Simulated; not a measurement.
**BaSrYSbO6: where the electrons are**

For BaSrYSbO6 at its listed geometry, this session asks how the density differs from that of free atoms, which states sit where, how the density follows a moved atom, how charge passes between sublattices and where a hole goes.

Computed with an electronic-structure code (DFT PBE, scalar-relativistic, plane waves, PAW, unless a step's input says otherwise).

**1. The structure to begin with**

It takes space group F-43m (No. 216, cubic). The conventional cell has a = 8.465 Å, b = 8.465 Å, c = 8.465 Å, α = 90.00°, β = 90.00°, γ = 90.00°. Ba (site symmetry -43m) is surrounded by 12 O at 2.99 Å. Sr (site symmetry -43m) is surrounded by 12 O at 2.99 Å. Around Y (site symmetry -43m) lie 6 O at 2.23 Å. Sb (site symmetry -43m) has 6 O at 2.01 Å as nearest neighbours. Around O (site symmetry 2mm) lie 1 Sb at 2.01 Å and 1 Y at 2.23 Å.

As a file:

```
Ba Sr Y Sb O
1.0
     0.00000    4.23260    4.23260
     4.23260    0.00000    4.23260
     4.23260    4.23260    0.00000
Ba Sr Y Sb O
1 1 1 1 6
Direct
  0.25000 0.25000 0.25000
  0.75000 0.75000 0.75000
  0.50000 0.50000 0.50000
  0.00000 0.00000 0.00000
  0.76308 0.23692 0.23692
  0.23692 0.76308 0.76308
  0.76308 0.76308 0.23692
  0.23692 0.23692 0.76308
  0.23692 0.76308 0.23692
  0.76308 0.23692 0.76308
```

The structure comes from the Materials Project (structure only).

**2. Self-consistent density**

input.yaml reads:

```yaml
crystal:
  lattice:
    - [0.0, 4.23260211, 4.23260211]
    - [4.23260211, 0.0, 4.23260211]
    - [4.23260211, 4.23260211, 0.0]
  atoms:
    - { symbol: Ba, position: [0.25, 0.25, 0.25] }
    - { symbol: Sr, position: [0.75, 0.75, 0.75] }
    - { symbol: "Y", position: [0.5, 0.5, 0.5] }
    - { symbol: Sb, position: [0.0, 0.0, 0.0] }
    - { symbol: O, position: [0.76308336, 0.23691664, 0.23691664] }
    - { symbol: O, position: [0.23691664, 0.76308336, 0.76308336] }
    - { symbol: O, position: [0.76308336, 0.76308336, 0.23691664] }
    - { symbol: O, position: [0.23691664, 0.23691664, 0.76308336] }
    - { symbol: O, position: [0.23691664, 0.76308336, 0.23691664] }
    - { symbol: O, position: [0.76308336, 0.23691664, 0.76308336] }
basis:
  ecutwfc: 420
  fft_grid_basis: typed
kpoints:
  mp_grid: { grid: [6, 6, 6] }
hamiltonian:
  xc: pbe
  pseudopotentials: { kind: paw }
scf:
  occupations: { method: gaussian, width: 0.05 }
output:
  forces: true
  stress: true
  eigenvalues: true
  bader: true
  write_density: true
  volumetric_format: npy
  elf: true
```

The run is started by

```sh
$ dft run input.yaml --threads 2 --pin off --max-ram 4096MiB --backend cpu --events-out ev --progress --plain --runs-dir out
```

The log of the run, shortened:

```text
Warning: RAYON_NUM_THREADS=2 ignored (pool sized by the plan → 2); use --threads N
[...]
Pseudopotentials: kind: paw
Pseudopotential: Ba, paw, valence charge 10, recommended cutoff 420 eV (normal), Ba.paw
Pseudopotential: Sr, paw, valence charge 10, recommended cutoff 420 eV (normal), Sr.paw
Pseudopotential: Y, paw, valence charge 11, recommended cutoff 420 eV (normal), Y.paw
Pseudopotential: Sb, paw, valence charge 15, recommended cutoff 420 eV (normal), Sb.paw
Pseudopotential: O, paw, valence charge 6, recommended cutoff 420 eV (normal), O.paw
Functional definition: PBE
[...]
Crystal: 10 atoms, lattice volume = 151.653 Å³
[...]
  atom   7  O      0.00000000    -0.00000000    -0.12215693
  atom   8  O     -0.00000000     0.00000000     0.12215693
[...]
--- Stress (GPa, compression-positive) ---
       -0.899078       0.000000      -0.000000
       -0.000000      -0.899078       0.000000
       -0.000000       0.000000      -0.899078
  P = ⅓ Tr σ = -0.8991 GPa (-8.991 kbar)
--- Band table (eV; the first three rows and the last of 16) ---
[...]
--- Bader charges: 10 sites ---
  site symbol  charge [e]  shift [e]
     0     Ba      1.5416     0.0000
     1     Sr      1.6172     0.0000
     2      Y      2.1516     0.0001
     3     Sb      2.8801     0.0148
     4      O     -1.3651     0.0024
     5      O     -1.3651     0.0024
     6      O     -1.3651     0.0024
     7      O     -1.3651     0.0024
     8      O     -1.3651     0.0024
     9      O     -1.3651     0.0024
  estimated error of the sums over rays = 2.4e-4 e
```

Wall time 60 s (2 threads of Arm Neoverse N1, shared host); peak memory 0.51 GiB.

**3. The fields of the base run**

Axes a, b and c in the maps are those of this run's conventional cell (a, b, c = 8.465, 8.465, 8.465 Å).

Density in a lattice plane of the grid's cell (edges 8.47 and 8.47 Å, at 0.000 of the third edge), which holds Y and Sb and O.

Ten even steps from ' ' (0.03 e/Å³) to '@' (23.52 e/Å³):
```
--..      ....        ......        ....      ..
                                                
                                                
::..                    ..                    ..
--::                  ::--::                  ::
..                    ..::..                    
                                                
                                                
....        ....      ..--..      ....        ..
....      ..--::      ==@@==      ::--..      ..
....        ....      ..--..      ....        ..
                                                
                                                
..                    ..::..                    
--::                  ::--::                  ::
::..                    ..                    ..
                                                
                                                
--..      ....        ......        ....      ..
@@==      ::--..      ......      ..--::      ==
```
Columns run along the first of these edges and rows up along the second, over one cell in 24 and 20 even steps from the bottom left corner. Atoms in the plane (fractional): Y at (0.00, 0.50), Y at (0.50, 0.00), Sb at (0.00, 0.00), Sb at (0.50, 0.50), O at (0.24, 0.00), O at (0.74, 0.50), O at (0.26, 0.50), O at (0.76, 0.00), O at (0.00, 0.24), O at (0.50, 0.74), O at (0.00, 0.76), O at (0.50, 0.26).

ELF in the same plane.

Ten even steps from ' ' (0.00) to '@' (0.84):
```
    ::==%%@@@@@@**..%%@@@@@@%%..**@@@@@@%%==::  
::::::::++%%@@%%--  ::**##**::  --%%@@%%++::::::
%%##++..  ::--::    ::------::    ::--::  ..++##
**@@@@==..      ..==%%@@@@@@%%==..      ..==@@@@
==%%@@##..      ..##@@%%==%%@@##..      ..##@@%%
@@@@%%==..      ..==@@@@**@@@@==..      ..==%%@@
----::    ::--::  ..++##%%##++..  ::--::    ::--
##**::  --%%@@%%++::::::::::::::++%%@@%%--  ::**
@@@@%%..**@@@@@@%%==::      ::==%%@@@@@@**..%%@@
--%%@@::**@@==++@@==::      ::==@@++==@@**::@@%%
@@@@%%..**@@@@@@%%==::      ::==%%@@@@@@**..%%@@
##**::  --%%@@%%++::::::::::::::++%%@@%%--  ::**
----::    ::--::  ..++##%%##++..  ::--::    ::--
@@@@%%==..      ..==@@@@**@@@@==..      ..==%%@@
==%%@@##..      ..##@@%%==%%@@##..      ..##@@%%
**@@@@==..      ..==%%@@@@@@%%==..      ..==@@@@
%%##++..  ::--::    ::------::    ::--::  ..++##
::::::::++%%@@%%--  ::**##**::  --%%@@%%++::::::
    ::==%%@@@@@@**..%%@@@@@@%%..**@@@@@@%%==::  
    ::==@@++==@@**::@@%%--%%@@::**@@==++@@==::  
```
Columns run along the first of these edges and rows up along the second, over one cell in 24 and 20 even steps from the bottom left corner. Atoms in the plane (fractional): Y at (0.00, 0.50), Y at (0.50, 0.00), Sb at (0.00, 0.00), Sb at (0.50, 0.50), O at (0.24, 0.00), O at (0.74, 0.50), O at (0.26, 0.50), O at (0.76, 0.00), O at (0.00, 0.24), O at (0.50, 0.74), O at (0.00, 0.76), O at (0.50, 0.26).

Both are smooth fields of the valence electrons: close to the nuclei they are not physical.

Outside the cores ELF peaks at 0.85 in the shell around O, 0.6 Å from O.

The reference for the deformation density is the superposition of neutral spherical atoms (taken from a run stopped after its first cycle, not shown).

Deformation density: the crystal less neutral atoms. These are valence pseudo-densities (PAW): inside the atomic spheres they are not the true ones.

Deformation density in a lattice plane of the grid's cell (edges 5.99 and 5.99 Å, at 0.237 of the third edge), which holds Ba and O.

Ten even steps from '0' (-110.75 × 10⁻³ e/Å³) to '9' (212.93 × 10⁻³ e/Å³):
```
123444433222334444321000
135666643222345666643100
136768875322235788666310
135733997532234799426631
224664478643223577545753
223468988753222467799753
322346888653212245788754
322234566543211123456654
332233344432211112234443
333333333322222222222333
333333333222223333322222
333333333222234555543222
333322233332335678765332
333322223333345788797543
333322222333334699479753
333332222233333568426754
322333322333323346656754
322233333333322234567653
222233333333332222234432
122333333333333332211111
```
Columns run along the first of these edges and rows up along the second, over one cell in 24 and 20 even steps from the bottom left corner. Atoms in the plane (fractional): Ba at (0.25, 0.25), O at (0.76, 0.24), O at (0.24, 0.76), O at (0.76, 0.76).

O–Sb (2.01 Å): Δρ is +0.04 e/Å³ at the midpoint.
O–Y (2.23 Å): Δρ is +0.02 e/Å³ at the midpoint: little charge gathers at the midpoint.
Ba–O (2.99 Å): Δρ is about zero at the midpoint: little charge gathers at the midpoint.
The rearranged charge, half the integral of |Δρ|, is about 0.29 e an atom.
Bader charges: Ba +1.54, Sr +1.62, Y +2.15, Sb +2.88 and O −1.36 e.

> Metal or insulator at this level?

It is gapped, with a Kohn–Sham gap of 3.6 eV on the k-point mesh.

**4. Energy-resolved densities and projections**

The windows are set from the levels of the base run, in eV from its Fermi level.

Changes to input.yaml since step 2:

```diff
@@ -26,9 +26,28 @@
   occupations: { method: gaussian, width: 0.05 }
+  n_extra_bands: 10
 output:
   forces: true
-  stress: true
+  stress: false
   eigenvalues: true
-  bader: true
-  write_density: true
+  bader: false
+  write_density: false
   volumetric_format: npy
-  elf: true
+  band_densities:
+    - { e_range: [-2.38, -1.77] }
+    - { e_range: [1.77, 2.38] }
+    - { e_range: [-6.32, -4.79] }
+    - { e_range: [-4.79, -3.29] }
+    - { e_range: [-6.33, -1.75] }
+    - { e_range: [-9.45, -8.65] }
+    - { e_range: [-12.42, -12.01] }
+  dos:
+    e_range: [-30, 8]
+    de: 0.02
+    method: { smearing: { sigma: 0.03, scheme: gaussian } }
+    projected: { site_lists: { Ba: [Ba], O: [O], Sb: [Sb], Sr: [Sr], "Y": ["Y"] } }
+checkpoint:
+  read: start.run
+  write: ck
+  compress: false
+  write_wavefunctions: false
+  write_every: 100000
```

The run is started by

```sh
$ dft run input.yaml --threads 2 --pin off --max-ram 4096MiB --backend cpu --events-out ev --progress --plain --runs-dir out
```

The log of the run:

```text
Warning: RAYON_NUM_THREADS=2 ignored (pool sized by the plan → 2); use --threads N
scf.n_extra_bands = 10 over 41 filled bands (N_el = 82.0): the run solves 51 bands
Engine: dft, aarch64-unknown-linux-gnu
Pseudopotentials: kind: paw
Pseudopotential: Ba, paw, valence charge 10, recommended cutoff 420 eV (normal), Ba.paw
Pseudopotential: Sr, paw, valence charge 10, recommended cutoff 420 eV (normal), Sr.paw
Pseudopotential: Y, paw, valence charge 11, recommended cutoff 420 eV (normal), Y.paw
Pseudopotential: Sb, paw, valence charge 15, recommended cutoff 420 eV (normal), Sb.paw
Pseudopotential: O, paw, valence charge 6, recommended cutoff 420 eV (normal), O.paw
Functional definition: PBE
  parameter kappa = 0.804
  parameter beta = 0.06672455060314922
  exchange = pbe_x(kappa = kappa, mu = beta*pi^2/3)
  correlation = pbe_c(beta = beta)
Crystal: 10 atoms, lattice volume = 151.653 Å³
Basis set: ecut = 420 eV, 2975 PW (Γ), exchange–correlation on 90×90×90 points (8 copies of the dense FFT grid, shifted against one another)
Bands: 51, of which v1, the nominal top of the filled ones, is band 41 counted from 1 (40 counted from 0)
Symmetry: 24 space group operations
Space group: F-43m (ITA 216), of the structure as read, at distance tolerance 5.3e-5 Å
k-points: 16 of 216 (time reversal used)
Non-local potential: Ba, projectors of the file, l = 0: 3, l = 1: 2, l = 2: 2, l = 3: 2
Non-local potential: Sr, projectors of the file, l = 0: 3, l = 1: 2, l = 2: 2
Non-local potential: Y, projectors of the file, l = 0: 3, l = 1: 2, l = 2: 2, l = 3: 1
Non-local potential: Sb, projectors of the file, l = 0: 2, l = 1: 2, l = 2: 2, l = 3: 2
Non-local potential: O, projectors of the file, l = 0: 2, l = 1: 2, l = 2: 1
PAW form: soft (Blöchl's): semilocal exchange-correlation on the pseudo side does not see the compensation charge
PAW one-centre angular grid: Ba, 194 points (default); XC on 64 Gauss nodes
PAW one-centre angular grid: Sr, 110 points (default); XC on 64 Gauss nodes
PAW one-centre angular grid: Y, 590 points (default); XC on 64 Gauss nodes
PAW one-centre angular grid: Sb, 590 points (default); XC on 64 Gauss nodes
PAW one-centre angular grid: O, 110 points (default); XC on 64 Gauss nodes
Initial density: read from a saved state, or passed on in memory by an earlier SCF of this step, an earlier step, the calling program or the single point that the run made first
Stability of the state it starts from, as read at its close in the unpolarized treatment: not read negative (Ritz values of 1 − χ₀K, real part plus size of imaginary part, from 1.1 to 2.6, by its mixing steps under the symmetry group of the SCF that read it)
Initial wavefunctions: pseudopotential atomic-orbital guess
Functional: x = pbe(κ = 0.804, μ = 0.2195149727645171), c = pbe(β = 0.06672455060314922)
iter 1 solved again at ethr=6.43e-7 eV; its pass at ethr=3.10e-3 eV (dr2=5.27e-4 eV) is discarded
SCF iter   1: F=—  HF=-23243.032007 eV  |F-HF|=—  |Δ(HF+E_count)|=         —  Δρ=6.30e-6  dr2=9.99e-8  ethr=6.43e-7  ⟨swp⟩=3.6  Hψ=6696  notcnv=0
eigensolver tolerance schedule: the retry pair's looser diagonalisation over-reported the residual by 5273.72 of it (diagonalisation noise at an unbounded share of the residual, at the tolerance the schedule requests for it); recorded, not acted on — ethr = c·dr2/N_el stays at c = 1.0e-1
preconditioner: auto → Resta (q_TF=auto, 2.463 Å⁻¹)  ε∞=3.8  [insulator: Δε(μ)=3.569 eV  Ē_g=14.513 eV  σ=0.050 eV  W_gap=1.00  n_scr=50 (ndim 8)  ℏωp=24.5 eV  f_vac=0.001  D(μ)=0.00/eV (n_scr^D=0)  ε∞_Penn≈3.8]
SCF iter   2: F=—  HF=-23243.032119 eV  |F-HF|=—  |Δ(HF+E_count)|=   1.12e-4  Δρ=3.31e-6  dr2=2.51e-8  ethr=1.22e-10  ⟨swp⟩=11.2  Hψ=5040  notcnv=0
SCF iter   3: F=-23243.032119 eV  HF=-23243.032119 eV  |F-HF|=4.51e-9  |Δ(HF+E_count)|=   4.78e-9  Δρ=1.71e-6  dr2=7.64e-9  ethr=3.06e-11  ⟨swp⟩=2.9  Hψ=2886  notcnv=0
SCF 1 converged in 3 iterations: F = -23243.032119 eV  dr2 = 7.64e-9
SCF converged after 3 iterations
Free energy (F): -23243.032119 eV
Harris-Foulkes:  -23243.032119 eV  (|F-HF|=4.51e-9)
Internal energy: -23243.032119 eV  (E = F + TS)
E sigma→0 (E₀):  -23243.032119 eV
Fermi energy:    10.558229 eV
--- Per-component energies (eV) ---
  E_band       = -305.038689
  E_kinetic    = 1983.165075
  E_local      = -5196.460489  (includes V_loc(G=0)·N_el)
  E_nonlocal   = 967.120802
  E_hartree    = 1980.274719
  E_xc         = -1101.443742
  E_vxc        = -1165.611961  (∫ρ·V_xc dr)
  E_paw        = -16278.651670  (= ΣΔE_a)
  E_vpaw       = -853.818842  (= ΣTr[D̂ρ^β])
  E_aug_tail   = 0.014569  (compensation charges beyond the density's cutoff)
  E_ewald      = -5597.051384
  E_smearing   = -0.000000  (= −TS)
  E_closure    = 0.000000  (closes the sum)
  Σ components = -23243.032119   (vs F -23243.032119, Δ=0.00e0)
--- Forces (eV/Å), atoms counted from 1 ---
  atom   1  Ba    -0.00000000     0.00000000     0.00000000
  atom   2  Sr     0.00000000     0.00000000     0.00000000
  atom   3  Y      0.00000000    -0.00000000    -0.00000000
  atom   4  Sb     0.00000000    -0.00000000     0.00000000
  atom   5  O      0.12211379     0.00000000     0.00000000
  atom   6  O     -0.12211379    -0.00000000     0.00000000
  atom   7  O      0.00000000    -0.00000000    -0.12211379
  atom   8  O     -0.00000000     0.00000000     0.12211379
  atom   9  O     -0.00000000     0.12211379     0.00000000
  atom  10  O      0.00000000    -0.12211379    -0.00000000
  max |Σ_I F_I| component: 1.79e-17 eV/Å
--- Band table (eV; the first three rows and the last of 16) ---
  k-point 0: bands = ["-30.8697", "-24.8573", "-19.3351", "-19.3351", "-19.1531", "-19.1531", "-19.1531", "-16.4323", "-11.3855", "-11.3855", "-11.3855", "-8.8878", "-7.1410", "-7.1410", "-7.1410", "-6.8934", "-6.8934", "-6.8327", "-6.8327", "-6.8327", "-1.8330", "-1.8330", "-1.8330", "1.1384", "5.1551", "5.1551", "5.1551", "6.4435", "6.4435", "6.4435", "6.6737", "6.6737", "7.7990", "7.7990", "7.7990", "8.1204", "8.1204", "8.1204", "8.7735", "8.7735", "8.7735", "12.3422", "13.6190", "13.6190", "14.1183", "14.1183", "14.1183", "14.4728", "14.4728", "14.4728", "14.8635"]
  k-point 1: bands = ["-30.8697", "-24.8572", "-19.3352", "-19.3352", "-19.1531", "-19.1531", "-19.1531", "-16.4310", "-11.4019", "-11.3796", "-11.3796", "-8.8191", "-7.3722", "-7.3722", "-7.3072", "-6.8342", "-6.8342", "-6.7576", "-6.6500", "-6.6500", "-1.8077", "-1.8077", "-1.7501", "1.3007", "4.9519", "4.9519", "4.9551", "6.3468", "6.4461", "6.4461", "6.9420", "6.9420", "7.6155", "7.6155", "7.7511", "7.8525", "8.1139", "8.1139", "8.6331", "8.6331", "8.7080", "12.7486", "13.8652", "13.8652", "14.1431", "14.2687", "14.2687", "14.7757", "14.7757", "14.7992", "15.0837"]
  k-point 2: bands = ["-30.8696", "-24.8571", "-19.3353", "-19.3353", "-19.1531", "-19.1530", "-19.1530", "-16.4284", "-11.4352", "-11.3677", "-11.3677", "-8.6278", "-7.6415", "-7.6047", "-7.6047", "-6.8272", "-6.8272", "-6.6561", "-6.4034", "-6.4034", "-1.7559", "-1.7559", "-1.5745", "1.6635", "4.5125", "4.6382", "4.6382", "6.2374", "6.5345", "6.5345", "7.0442", "7.2114", "7.2114", "7.3986", "7.3986", "7.9938", "8.0534", "8.0534", "8.3941", "8.3941", "8.5419", "13.5387", "14.2529", "14.2529", "14.3425", "14.7513", "14.7513", "15.0830", "15.4058", "15.4058", "15.7863"]
  k-point 15: bands = ["-30.8695", "-24.8571", "-19.3352", "-19.3352", "-19.1533", "-19.1530", "-19.1529", "-16.4251", "-11.4017", "-11.3957", "-11.3852", "-8.8683", "-7.7681", "-7.3372", "-7.1427", "-7.0671", "-6.8158", "-6.5911", "-6.5512", "-6.4742", "-1.6330", "-1.5939", "-1.5155", "1.4058", "4.5545", "5.1175", "5.2086", "5.8101", "6.4435", "6.6094", "7.0002", "7.1114", "7.1567", "7.3189", "7.3580", "7.4729", "7.6292", "7.6725", "7.7241", "8.0742", "8.5602", "13.0777", "14.9709", "15.1481", "15.2141", "15.2650", "15.4722", "15.5573", "15.6169", "16.2254", "16.3557"]
--- Band densities, each state counted as filled ---
  window                                       electrons  max residual (eV)  cut levels
  e_range: [-2.38, -1.77]                       4.277778             2.1e-6           0
  e_range: [1.77, 2.38]                         0.166667             1.3e-4           0
  e_range: [-6.32, -4.79]                       6.305556             1.5e-6           0
  e_range: [-4.79, -3.29]                      11.416667             2.1e-6           0
  e_range: [-6.33, -1.75]                      34.000000             2.3e-6           0
  e_range: [-9.45, -8.65]                       2.000000             4.1e-7           0
  e_range: [-12.42, -12.01]                     6.000000             1.8e-7           0
```

Wall time 13 s (2 threads of Arm Neoverse N1, shared host); peak memory 0.49 GiB.

```tsv
window (eV from the valence-band maximum)	what it holds	electrons a cell	main Löwdin character
−10.64 to −10.23 eV	a separate group of bands	6.00	Ba 5p (95 %)
−7.7 to −6.9 eV	a separate group of bands	2.00	O 2p (45 %), Sb 5s (35 %) and O 2s (15 %)
−4.5 to 0.0 eV	the whole upper valence band	34.00	O 2p (90 %)
−4.5 to −3.0 eV	the lower third of the upper valence band	6.31	O 2p (75 %) and Sb 5p (15 %)
−3.0 to −1.5 eV	the middle third of the upper valence band	11.42	O 2p (90 %)
−0.6 to 0.0 eV	the top of the valence band	4.28	O 2p (over 95 %)
+3.5 to +4.2 eV	the bottom of the conduction band	0.17	O 2p (25 %), Sb 5s (20 %) and O 2s (20 %)
```

Density of the top of the valence band, scaled to one electron a cell, in a lattice plane of the grid's cell (edges 5.99 and 5.99 Å, at 0.237 of the third edge), which holds Ba and O.

Values in 10⁻³ per Å³, 12 rows by 12 columns:
```
  0.84   7.18  20.53  13.38   3.25   0.80   2.29  10.02  21.34   9.73   1.69   0.20
  0.77  10.54  73.63 113.68  16.91   2.08   1.42  11.18  84.18  99.93  14.77   1.69
  0.48   6.95  79.61 158.05  45.38   5.22   0.81   3.68  29.59 150.74  99.93   9.73
  2.08   1.58  18.12  83.71  38.04   6.04   1.12   0.92   4.82  29.59  84.18  21.34
  3.07   0.46   2.50   9.54  11.49   4.33   1.10   0.43   0.92   3.68  11.18  10.02
  1.51   0.68   0.56   1.40   2.26   1.55   0.78   1.10   1.12   0.81   1.42   2.29
  0.60   0.86   1.12   1.01   0.63   0.68   1.55   4.33   6.04   5.22   2.08   0.80
  0.75   0.63   1.01   0.93   0.70   0.63   2.26  11.49  38.04  45.38  16.91   3.25
  1.81   0.92   1.04   0.27   0.93   1.01   1.40   9.54  83.71 158.05 113.68  13.38
  3.10   0.62   1.01   1.04   1.01   1.12   0.56   2.50  18.12  79.61  73.63  20.53
  1.73   0.43   0.62   0.92   0.63   0.86   0.68   0.46   1.58   6.95  10.54   7.18
  0.47   1.73   3.10   1.81   0.75   0.60   1.51   3.07   2.08   0.48   0.77   0.84
```
Columns run along the first of these edges and rows up along the second, over one cell in 12 and 12 even steps from the bottom left corner. Atoms in the plane (fractional): Ba at (0.25, 0.25), O at (0.76, 0.24), O at (0.24, 0.76), O at (0.76, 0.76).

Löwdin projections on the PAW files' atomic orbitals give O 2p (over 95 %). In space (atomic cells sized by Bader volumes) the density divides as O about 95 %, Ba little, Sr little, Y little and Sb little. It nearly vanishes midway along O–Sb contacts. It nearly vanishes midway along O–Y contacts. The states are tightly held on the atoms.

[end of part 1 of 2]
